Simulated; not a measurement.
# HfBrClF2: a short trajectory

Aim: follow HfBrClF2 for 30 steps with a Langevin thermostat (300 K) and see how far bonds stretch and how energy moves between motion and potential.

Method: BLYP/def2-SVP; program: unnamed code, Gaussian basis.

### 1 Structure used throughout

The structure was relaxed beforehand with PBE0-D4/def2-TZVP. Hf takes the def2 core potential; no spin-orbit term is included.

SMILES `[F][Hf]([F])([Cl])[Br]`, 5 atoms, charge 0, spin multiplicity 1.

Atoms are counted from 1 here; the program's logs count them from 0.

Bond lengths: F1–Hf2 1.884 Å, Hf2–F3 1.884 Å, Hf2–Cl4 2.329 Å, Hf2–Br5 2.488 Å. Angles: F1–Hf2–F3 108.1°, F1–Hf2–Cl4 109.3°, F1–Hf2–Br5 109.6°, F3–Hf2–Cl4 109.3°, F3–Hf2–Br5 109.6°, Cl4–Hf2–Br5 110.8°.

### 2 The run

Input file in.yaml:

```yaml
crystal:
  periodic: [false, false, false]
  atoms:
    - {symbol: F, position_ang: [0.285707, -0.638869, 1.815928]}
    - {symbol: Hf, position_ang: [0.069729, -0.097353, 0.023953]}
    - {symbol: F, position_ang: [1.417580, -0.921157, -1.003529]}
    - {symbol: Cl, position_ang: [-2.016664, -0.791511, -0.744062]}
    - {symbol: Br, position_ang: [0.293448, 2.375187, -0.133691]}
basis:
  gaussian: {orbitals: def2-SVP}
hamiltonian: {xc: {name: BLYP}}
md: {timestep: 0.5 fs, n_steps: 30, ensemble: nvt_langevin, temperature: 300, initial_velocities: maxwell_boltzmann, friction: 0.01, seed: 140}
```

On the command line:

```bash
$ dft run in.yaml --threads 4 --pin off --events-out ev --progress --plain --max-ram 10444MiB
```

Output, shortened:

```text
Functional definition: BLYP
  name "BLYP"
  cite "Becke, Phys. Rev. A 38, 3098 (1988) doi:10.1103/PhysRevA.38.3098"
  cite "Lee, Yang & Parr, Phys. Rev. B 37, 785 (1988) doi:10.1103/PhysRevB.37.785"
[...]
1150 factors; their error is unknown
[...]
mean field -89301.55420297 eV, -3281.7715861916 hartree, gradient 5.2e-5 eV, S^2 0.000000; 0 other end points of the search recorded, 0 dependent functions left out
[...]
reference -89301.55459409 eV, -3281.7716005649 hartree; 41, 41 occupied and 69, 69 virtual orbitals, 1150 factors
md step     0: t =     0.00 fs  T =   240.0 K  F+E_penalty+E_count = -89301.55420297 eV  E_kin = 0.155112 eV  (30 SCF iters)
[...]
md step     7: t =     3.50 fs  T =   278.2 K  F+E_penalty+E_count = -89301.56202888 eV  E_kin = 0.179813 eV  (33 SCF iters)
[...]
md step    14: t =     7.00 fs  T =   303.7 K  F+E_penalty+E_count = -89301.56825831 eV  E_kin = 0.196258 eV  (34 SCF iters)
[...]
md step    21: t =    10.50 fs  T =   229.3 K  F+E_penalty+E_count = -89301.56476218 eV  E_kin = 0.148222 eV  (33 SCF iters)
[...]
md step    28: t =    14.00 fs  T =   245.8 K  F+E_penalty+E_count = -89301.55197780 eV  E_kin = 0.158892 eV  (33 SCF iters)
[...]
md step    29: t =    14.50 fs  T =   225.6 K  F+E_penalty+E_count = -89301.54940213 eV  E_kin = 0.145788 eV  (33 SCF iters)
[...]
md step    30: t =    15.00 fs  T =   202.0 K  F+E_penalty+E_count = -89301.54696936 eV  E_kin = 0.130530 eV  (49 SCF iters)
Total energy: -89301.54736331 eV, -3281.7713348390 hartree
Atom 0 at     0.313103    -0.707316     1.840485 Å, force    -0.108261     0.243678    -0.551537 eV/Å
Atom 1 at     0.071995    -0.084193     0.019542 Å, force     0.583856    -1.518263     0.377842 eV/Å
Atom 2 at     1.467161    -0.896111    -1.048603 Å, force    -0.391179     0.258838     0.264107 eV/Å
Atom 3 at    -2.028868    -0.766781    -0.792981 Å, force    -0.178461    -0.041647    -0.060684 eV/Å
Atom 4 at     0.288035     2.350065    -0.077665 Å, force     0.094045     1.057394    -0.029728 eV/Å
Dipole moment:    -0.039400     0.126754    -0.018646 e Å
```

It took 63 s on 4 threads of Intel Xeon Platinum 8259CL at 2.50GHz, shared host; peak memory 0.25 GiB.

### 3 The trajectory

Every 2 steps, with energies from the start:

```tsv
time (fs)	T (K)	potential (meV)	F1–Hf2 (Å)
0.0	240	0.0	1.884
1.0	221	-1.4	1.887
2.0	257	-3.6	1.891
3.0	281	-6.4	1.895
4.0	261	-9.3	1.900
5.0	267	-11.8	1.904
6.0	260	-13.1	1.908
7.0	304	-14.1	1.912
8.0	271	-14.3	1.915
9.0	262	-13.6	1.919
10.0	232	-11.8	1.923
11.0	213	-9.2	1.926
12.0	216	-6.0	1.930
13.0	223	-2.3	1.933
14.0	246	2.2	1.936
15.0	202	7.2	1.940
```

Positions (Å) and forces (eV/Å) at 15.0 fs:

```xyz
5

F     0.313   -0.707    1.840   -0.108    0.244   -0.552
Hf    0.072   -0.084    0.020    0.584   -1.518    0.378
F     1.467   -0.896   -1.049   -0.391    0.259    0.264
Cl   -2.029   -0.767   -0.793   -0.178   -0.042   -0.061
Br    0.288    2.350   -0.078    0.094    1.057   -0.030
```

### 4 What came out

| quantity | value |
| --- | --- |
| length | 30 steps of 0.5 fs |
| temperature, first and last frame | 240, 202 K |
| temperature, second half | mean 237 K, from 202 to 282 K |
| swing of the potential | 22 meV |
| range of F1–Hf2 | 1.884 to 1.940 Å |

The temperature starts at 240 K and ranges from 202 to 304 K; in so small a system it swings widely. The first value differs from the one set because the log counts other degrees of freedom than the draw of velocities did. F1–Hf2 swings most, by 0.06 Å; no bond breaks. A run of 15 fs gives no averages.
